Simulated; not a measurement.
# Ca5Pb3: a trial structure relaxed, part 2 of 2

Where does Ca5Pb3 go from the start given, structure listed in a database for this formula (P6_3/mcm, No. 193)?

DFT PBE, scalar-relativistic, plane waves, PAW. The steps go on from the part before.

## (6) Results

This closing draws on all 2 parts. Changes of volume or cell count from the first structure of part 1.

Formation energies count from the elements, computed with the same settings in runs not shown here.

```
                          quantity                                                                       value
                              cell  a = 9.487 Å, b = 9.487 Å, c = 6.911 Å, α = 90.00°, β = 90.00°, γ = 120.00°
                       space group                                                          P6_3/mcm (No. 193)
                            volume                                                               33.67 Å³/atom
                   gap on the mesh                                                                none (metal)
formation energy from the elements                                                              -0.531 eV/atom
```

The space group stayed P6_3/mcm, and from the first guess the volume went from 33.31 to 33.67 Å³/atom. With -0.53 eV/atom it lies under the elements, which doesn't yet make it stable against other compounds of them. The runs treat Pb without spin-orbit coupling.

Time and hardware: 3 timed runs behind this (inputs of 16 atoms) took 16 s to 3.8 min of wall time each, on one thread of Intel Xeon 6975P-C (Granite Rapids). Of these: PBE single point, 16 s; PBE cell relaxation, 3.8 min. Launch command: `dft run input.yaml --threads 1 --pin off --max-ram 2560MiB --backend cpu --events-out ev --progress --plain --runs-dir out`. Each time covers all that its run computed. The hosts were shared, and the program was a development build.
